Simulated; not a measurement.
**Ir: magnetic states**

This session on Ir sets out to make a base run at the listed cell, then find which magnetic order is lowest.

Method: DFT PBE, scalar-relativistic, plane waves, PAW.

2 further runs of the same task are left out: 2 that didn't finish.

## (1) Starting point

The structure is orthorhombic, space group Pmma (No. 51). Conventional cell: a = 12.238 Å, b = 2.233 Å, c = 7.193 Å, α = 90.00°, β = 90.00°, γ = 90.00°. Ir (site symmetry mm2) has 2 Ir at 2.23 Å as nearest neighbours.

Coordinates:

```xyz
2
Lattice="12.2385 0.0000 0.0000 0.0000 2.2334 0.0000 0.0000 0.0000 7.1930" Properties=species:S:1:pos:R:3 pbc="T T T"
Ir    3.0596    0.0000    1.1796
Ir    9.1788    0.0000    6.0134
```

The structure comes from the Materials Project (structure only); it is used as listed.

## (2) Probe: one point at the start

Input file input.yaml:

```yaml
crystal:
  lattice:
    - [12.23845525, 0.0, 0.0]
    - [0.0, 2.23343126, 0.0]
    - [0.0, 0.0, 7.1930008]
  atoms:
    - { symbol: Ir, position: [0.25, 0.0, 0.1639884], spin: 1.0 }
    - { symbol: Ir, position: [0.75, 0.0, 0.8360116], spin: 1.0 }
basis:
  ecutwfc: 420
kpoints:
  mp_grid: { grid: [2, 8, 4] }
hamiltonian:
  xc: pbe
scf:
  occupations: { method: gaussian, width: 0.1 }
output:
  forces: true
  stress: true
  eigenvalues: true
  populations: true
magnetization:
  spin_polarized: true
```

The run is started by

```
$ dft run input.yaml --threads 1 --pin off --max-ram 2560MiB --backend cpu --events-out ev --progress --plain --runs-dir out
```

Output, shortened:

```text
[...]
SCF converged after 9 iterations
Magnetization: 2.8524 μB (18.4262 up, 15.5738 down)
Absolute magnetization: 2.8525 μB (∫|ρ↑−ρ↓|, with the PAW one-centre terms)
Spin contamination: 0.0024 ħ² per cell (⟨S²⟩ above its minimum at these occupations)
Per-site moments (μB) at R_I (Å): [(0.9672511202676577, 0.9212903947500001), (0.9672511202676578, 0.9212903947500001)]
Free energy (F): -23862.793482 eV
[...]
E sigma→0 (E₀):  -23862.783245 eV
Entropy (-TS):   -0.020475 eV (-10.237 meV/atom)
Fermi energy:    -1.294239 eV
[...]
--- Forces (eV/Å), atoms counted from 1 ---
  atom   1  Ir     0.00000000     0.00000000    -0.00104671
  atom   2  Ir     0.00000000     0.00000000     0.00104671
[...]
--- Stress (GPa, compression-positive) ---
       -0.019149       0.000000       0.000000
        0.000000       7.217360       0.000000
        0.000000       0.000000      -0.012417
  P = ⅓ Tr σ = 2.3953 GPa (23.953 kbar)
--- Band table (eV; the first three rows and the last of 60) ---
  k-point 0 ↑: bands = ["-93.4348", "-93.4348", "-50.2158", "-50.2158", "-50.2156", "-50.2156", "-49.4724", "-49.4724", "-9.0111", "-9.0107", "-3.9346", "-3.8805", "-3.6085", "-3.6055", "-3.6038", "-3.6007", "0.6488", "0.6488", "0.6489", "0.6489", "1.1029", "1.6081"]
[...]
--- Löwdin populations: 2 sites ---
  site symbol       q [e]    m [muB]
     0     Ir     16.9344     1.3928
     1     Ir     16.9344     1.3928
  spilling = 0.003861 (of n_electrons = 34.000000)
```

Run time: 17 s. Hardware: 1 thread of Arm Neoverse V2, shared host; peak memory 0.52 GiB.

By site:

```csv
atom,moment in the atom's sphere (μB),Löwdin electrons
Ir1,0.97,16.93
Ir2,0.97,16.93
```

The probe gives pressure 2.4 GPa, largest force 0.00 eV/Å, gap on this mesh none (metal). The gap decides the next run's mesh: 4×18×6 points.

## (3) Base run on a denser mesh

Input file input.yaml:

```yaml
crystal:
  lattice:
    - [12.23845525, 0.0, 0.0]
    - [0.0, 2.23343126, 0.0]
    - [0.0, 0.0, 7.1930008]
  atoms:
    - { symbol: Ir, position: [0.25, 0.0, 0.1639884], spin: 1.06 }
    - { symbol: Ir, position: [0.75, 0.0, 0.8360116], spin: 1.06 }
basis:
  ecutwfc: 420
kpoints:
  mp_grid: { grid: [4, 18, 6] }
hamiltonian:
  xc: pbe
scf:
  occupations: { method: gaussian, width: 0.1 }
output:
  forces: true
  stress: true
  eigenvalues: true
  populations: true
magnetization:
  spin_polarized: true
```

The run is started by

```
$ dft run input.yaml --threads 1 --pin off --max-ram 2560MiB --backend cpu --events-out ev --progress --plain --runs-dir out
```

Output:

```text
Warning: RAYON_NUM_THREADS=1 ignored (pool sized by the plan → 1); use --threads N
Engine: dft, aarch64-unknown-linux-gnu
Pseudopotentials: kind: paw
Pseudopotential: Ir, paw, valence charge 17, recommended cutoff 420 eV (normal), Ir.paw
Functional definition: PBE
  parameter kappa = 0.804
  parameter beta = 0.06672455060314922
  exchange = pbe_x(kappa = kappa, mu = beta*pi^2/3)
  correlation = pbe_c(beta = beta)
Crystal: 2 atoms, lattice volume = 196.612 Å³
Basis set: ecut = 420 eV, 3859 PW (Γ), exchange–correlation on 180×30×100 points (8 copies of the dense FFT grid, shifted against one another)
Bands: 23, of which v1, the nominal top of the filled ones, is band 17 counted from 1 (16 counted from 0)
Symmetry: 8 space group operations
Space group: Pmma (ITA 51), of the structure as read, at distance tolerance 5.8e-5 Å
Magnetic group: BNS 51.289 (UNI 387), of the structure as read, at distance tolerance 5.8e-5 Å
k-points: 120 of 432
Non-local potential: Ir, projectors of the file, l = 0: 3, l = 1: 2, l = 2: 2, l = 3: 1
PAW form: soft (Blöchl's): semilocal exchange-correlation on the pseudo side does not see the compensation charge
PAW one-centre angular grid: Ir, 590 points (default); XC on 64 Gauss nodes
Initial density: superposition of atomic densities (neutral atoms: chi_scale 0, normalization atom)
Starting moments: Σ|m| = 2.12 μB on 2 of 2 sites
Initial wavefunctions: pseudopotential atomic-orbital guess
Functional: x = pbe(κ = 0.804, μ = 0.2195149727645171), c = pbe(β = 0.06672455060314922)
iter 1 solved again at ethr=9.95e-4 eV; its pass at ethr=3.10e-3 eV (dr2=3.38e-1 eV) is discarded
SCF iter   1: F=—  HF=-23861.715772 eV  |F-HF|=—  |Δ(HF+E_count)|=         —  Δρ=1.56e-2 (↑1.56e-2 ↓1.09e-2)  dr2=3.39e-1  dr2_m=1.94e-1  M=1.372 μB ∫|m|=1.385 μB  β_m=0.30  ethr=9.95e-4  ⟨swp⟩=1.0  Hψ=32609  notcnv=0
Mixer restart at iter 1: flushing history
preconditioner: auto → Resta (q_TF=auto, 2.036 Å⁻¹)  ε∞=4.4  [insulator: Δε(μ)=0.160 eV  Ē_g=6.080 eV  σ=0.100 eV  W_gap=0.59  n_scr=30 (ndim 8)  ℏωp=11.2 eV  f_vac=0.615  D(μ)=4.10/eV (n_scr^D=26)  ε∞_Penn≈4.4  vacuum switching on, ρ_ref=2.7e-3 e/Å³]
spin=Collinear: Resta preconditioning applied to the charge; magnetization (m = ρ↑ − ρ↓) channel mixes plain (no charge-response kernel on spin).
SCF iter   2: F=—  HF=-23862.297302 eV  |F-HF|=—  |Δ(HF+E_count)|=   5.82e-1  Δρ=1.14e-2 (↑1.14e-2 ↓8.94e-3)  dr2=2.30e-1  dr2_m=1.13e-1  M=1.231 μB ∫|m|=1.253 μB  β_m=0.65  ethr=9.95e-4  ⟨swp⟩=1.8  Hψ=5849  notcnv=0
preconditioner: auto → LDOS  [metal: Δε(μ)=0.101 eV  Ē_g=6.093 eV  σ=0.100 eV  W_gap=0.50  n_scr=30 (ndim 8)  ℏωp=11.2 eV  f_vac=0.616  D(μ)=2.83/eV (n_scr^D=16)]
spin=Collinear: LDOS preconditioning applied to the charge; magnetization (m = ρ↑ − ρ↓) channel mixes plain (no charge-response kernel on spin).
SCF iter   3: F=—  HF=-23862.952900 eV  |F-HF|=—  |Δ(HF+E_count)|=   6.56e-1  Δρ=2.60e-3 (↑2.48e-3 ↓2.60e-3)  dr2=4.61e-3  dr2_m=9.91e-3  M=1.111 μB ∫|m|=1.130 μB  β_m=0.64  ethr=6.75e-4  ⟨swp⟩=3.3  Hψ=10528  notcnv=0
SCF iter   4: F=—  HF=-23862.966301 eV  |F-HF|=—  |Δ(HF+E_count)|=   1.34e-2  Δρ=6.45e-4 (↑6.11e-4 ↓6.45e-4)  dr2=1.66e-3  dr2_m=5.38e-4  M=1.111 μB ∫|m|=1.134 μB  β_m=0.82  ethr=1.36e-5  ⟨swp⟩=2.4  Hψ=9676  notcnv=0  defer=2
SCF iter   5: F=—  HF=-23862.966367 eV  |F-HF|=—  |Δ(HF+E_count)|=   6.60e-5  Δρ=1.41e-4 (↑1.16e-4 ↓1.41e-4)  dr2=1.00e-4  dr2_m=4.26e-6  M=1.111 μB ∫|m|=1.135 μB  β_m=0.77  ethr=4.89e-6  ⟨swp⟩=2.0  Hψ=7134  notcnv=0  defer=18
SCF iter   6: F=—  HF=-23862.966416 eV  |F-HF|=—  |Δ(HF+E_count)|=   4.91e-5  Δρ=4.44e-5 (↑2.62e-5 ↓4.44e-5)  dr2=1.10e-5  dr2_m=4.47e-7  M=1.111 μB ∫|m|=1.135 μB  β_m=0.82  ethr=2.95e-7  ⟨swp⟩=2.4  Hψ=8479  notcnv=0  defer=68
SCF iter   7: F=—  HF=-23862.966581 eV  |F-HF|=—  |Δ(HF+E_count)|=   1.65e-4  Δρ=1.57e-5 (↑1.35e-5 ↓1.57e-5)  dr2=3.14e-6  dr2_m=1.06e-7  M=1.111 μB ∫|m|=1.135 μB  β_m=0.72  ethr=3.22e-8  ⟨swp⟩=2.0  Hψ=7682  notcnv=0  defer=79
SCF iter   8: F=—  HF=-23862.966580 eV  |F-HF|=—  |Δ(HF+E_count)|=   4.19e-7  Δρ=4.70e-6 (↑4.70e-6 ↓2.16e-6)  dr2=2.68e-8  dr2_m=1.55e-8  M=1.111 μB ∫|m|=1.135 μB  β_m=0.74  ethr=9.25e-9  ⟨swp⟩=2.0  Hψ=7666  notcnv=0  defer=80
SCF iter   9: F=—  HF=-23862.966580 eV  |F-HF|=—  |Δ(HF+E_count)|=   3.35e-9  Δρ=1.35e-6 (↑1.05e-6 ↓1.35e-6)  dr2=4.36e-9  dr2_m=1.56e-9  M=1.111 μB ∫|m|=1.135 μB  β_m=0.75  ethr=7.88e-11  ⟨swp⟩=2.0  Hψ=9096  notcnv=0  defer=80
SCF iter  10: F=-23862.966580 eV  HF=-23862.966580 eV  |F-HF|=1.53e-10  |Δ(HF+E_count)|=   3.32e-9  Δρ=3.00e-7 (↑3.00e-7 ↓1.88e-7)  dr2=6.61e-11  dr2_m=8.69e-11  M=1.111 μB ∫|m|=1.135 μB  ethr=1.28e-11  ⟨swp⟩=2.5  Hψ=16995  notcnv=0
SCF 1 converged in 10 iterations: F = -23862.966580 eV  dr2 = 6.61e-11
SCF converged after 10 iterations
Magnetization: 1.1111 μB (17.5555 up, 16.4445 down)
Absolute magnetization: 1.1349 μB (∫|ρ↑−ρ↓|, with the PAW one-centre terms)
Spin contamination: 0.0009 ħ² per cell (⟨S²⟩ above its minimum at these occupations)
Per-site moments (μB) at R_I (Å): [(0.408582075824893, 0.9212903947500001), (0.40858207582489303, 0.9212903947500001)]
Free energy (F): -23862.966580 eV
Harris-Foulkes:  -23862.966580 eV  (|F-HF|=1.53e-10)
Internal energy: -23862.949999 eV  (E = F + TS)
E sigma→0 (E₀):  -23862.958290 eV
Entropy (-TS):   -0.016582 eV (-8.291 meV/atom)
Fermi energy:    -1.273149 eV
--- Per-component energies (eV) ---
  E_band       = -1032.862083
  E_kinetic    = 1240.285754
  E_local      = -8630.802201  (includes V_loc(G=0)·N_el)
  E_nonlocal   = 153.982739
  E_hartree    = 3630.118663
  E_xc         = -527.979326
  E_vxc        = -588.946864  (∫ρ·V_xc dr)
  E_paw        = -18449.377356  (= ΣΔE_a)
  E_vpaw       = -467.619281  (= ΣTr[D̂ρ^β])
  E_aug_tail   = 0.000128  (compensation charges beyond the density's cutoff)
  E_ewald      = -1279.178398
  E_smearing   = -0.016582  (= −TS)
  E_closure    = -0.000000  (closes the sum)
  Σ components = -23862.966580   (vs F -23862.966580, Δ=0.00e0)
--- Forces (eV/Å), atoms counted from 1 ---
  atom   1  Ir     0.00000000     0.00000000    -0.00099274
  atom   2  Ir     0.00000000     0.00000000     0.00099274
  max |Σ_I F_I| component: 0.00e0 eV/Å
--- Stress (GPa, compression-positive) ---
       -0.018356       0.000000       0.000000
        0.000000       4.557209       0.000000
        0.000000       0.000000      -0.011775
  P = ⅓ Tr σ = 1.5090 GPa (15.090 kbar)
--- Band table (eV; the first three rows and the last of 240) ---
  k-point 0 ↑: bands = ["-93.1309", "-93.1309", "-49.8053", "-49.8053", "-49.8052", "-49.8052", "-49.2695", "-49.2695", "-8.9075", "-8.9071", "-3.6900", "-3.6315", "-3.2146", "-3.2111", "-3.2095", "-3.2056", "0.9988", "0.9988", "0.9988", "0.9988", "1.2300", "1.7618", "1.8341"]
  k-point 1 ↑: bands = ["-93.1309", "-93.1309", "-49.8053", "-49.8053", "-49.8052", "-49.8052", "-49.2695", "-49.2695", "-8.9075", "-8.9071", "-3.6832", "-3.6280", "-3.2133", "-3.2113", "-3.2081", "-3.2065", "0.9988", "0.9988", "0.9989", "0.9989", "1.2646", "1.6370", "1.7117"]
  k-point 2 ↑: bands = ["-93.1309", "-93.1309", "-49.8053", "-49.8053", "-49.8052", "-49.8052", "-49.2695", "-49.2695", "-8.9074", "-8.9070", "-3.6689", "-3.6217", "-3.2114", "-3.2105", "-3.2086", "-3.2051", "0.9988", "0.9988", "0.9988", "0.9989", "1.3459", "1.4257", "1.5098"]
  k-point 119 ↓: bands = ["-92.6105", "-92.6105", "-51.6810", "-51.6810", "-49.0872", "-49.0872", "-49.0872", "-49.0872", "-5.9647", "-5.9647", "-5.9643", "-5.9643", "-0.9850", "-0.9850", "-0.9831", "-0.9831", "0.0288", "0.0288", "4.5917", "4.5917", "8.9871", "8.9871", "9.4848"]
--- Löwdin populations: 2 sites ---
  site symbol       q [e]    m [muB]
     0     Ir     16.9464     0.5582
     1     Ir     16.9464     0.5582
  spilling = 0.003156 (of n_electrons = 34.000000)
```

Run time: 69 s. Hardware: 1 thread of Arm Neoverse V2, shared host; peak memory 0.94 GiB.

Site by site:

```csv
atom,moment in the atom's sphere (μB),Löwdin electrons
Ir1,0.41,16.95
Ir2,0.41,16.95
```

This run gives -11931.4791 eV/atom at zero smearing, pressure 1.51 GPa and no gap on the mesh. Site moments in spheres: Ir +0.41 (×2) μB; cell moment 1.11 μB.

## (4) Magnetic start: no spin polarisation

Input file input.yaml:

```yaml
crystal:
  lattice:
    - [12.23845525, 0.0, 0.0]
    - [0.0, 2.23343126, 0.0]
    - [0.0, 0.0, 7.1930008]
  atoms:
    - { symbol: Ir, position: [0.25, 0.0, 0.1639884] }
    - { symbol: Ir, position: [0.75, 0.0, 0.8360116] }
basis:
  ecutwfc: 420
kpoints:
  mp_grid: { grid: [4, 18, 6] }
hamiltonian:
  xc: pbe
scf:
  occupations: { method: gaussian, width: 0.1 }
  lower_state_search: "off"
output:
  forces: true
  stress: true
  eigenvalues: true
```

The run is started by

```
$ dft run input.yaml --threads 1 --pin off --max-ram 2560MiB --backend cpu --events-out ev --progress --plain --runs-dir out
```

Output, shortened:

```text
Warning: RAYON_NUM_THREADS=1 ignored (pool sized by the plan → 1); use --threads N
[...]
Pseudopotentials: kind: paw
Pseudopotential: Ir, paw, valence charge 17, recommended cutoff 420 eV (normal), Ir.paw
Functional definition: PBE
[...]
Crystal: 2 atoms, lattice volume = 196.612 Å³
Basis set: ecut = 420 eV, 3859 PW (Γ), exchange–correlation on 180×30×100 points (8 copies of the dense FFT grid, shifted against one another)
[...]
Entropy (-TS):   -0.036937 eV (-18.468 meV/atom)
Fermi energy:    -1.394524 eV
[...]
--- Forces (eV/Å), atoms counted from 1 ---
  atom   1  Ir     0.00000000     0.00000000    -0.00098147
  atom   2  Ir     0.00000000     0.00000000     0.00098147
[...]
--- Stress (GPa, compression-positive) ---
       -0.018458       0.000000       0.000000
        0.000000       4.297289       0.000000
        0.000000       0.000000      -0.011803
  P = ⅓ Tr σ = 1.4223 GPa (14.223 kbar)
--- Band table (eV; the first three rows and the last of 120) ---
[... band rows left out ...]
[...]
```

Run time: 23 s. Hardware: 1 thread of Arm Neoverse V2, shared host; peak memory 0.62 GiB.

This run gives -11931.4486 eV/atom at zero smearing, pressure 1.42 GPa and no gap on the mesh.

(Continued in part 2 of 3.)
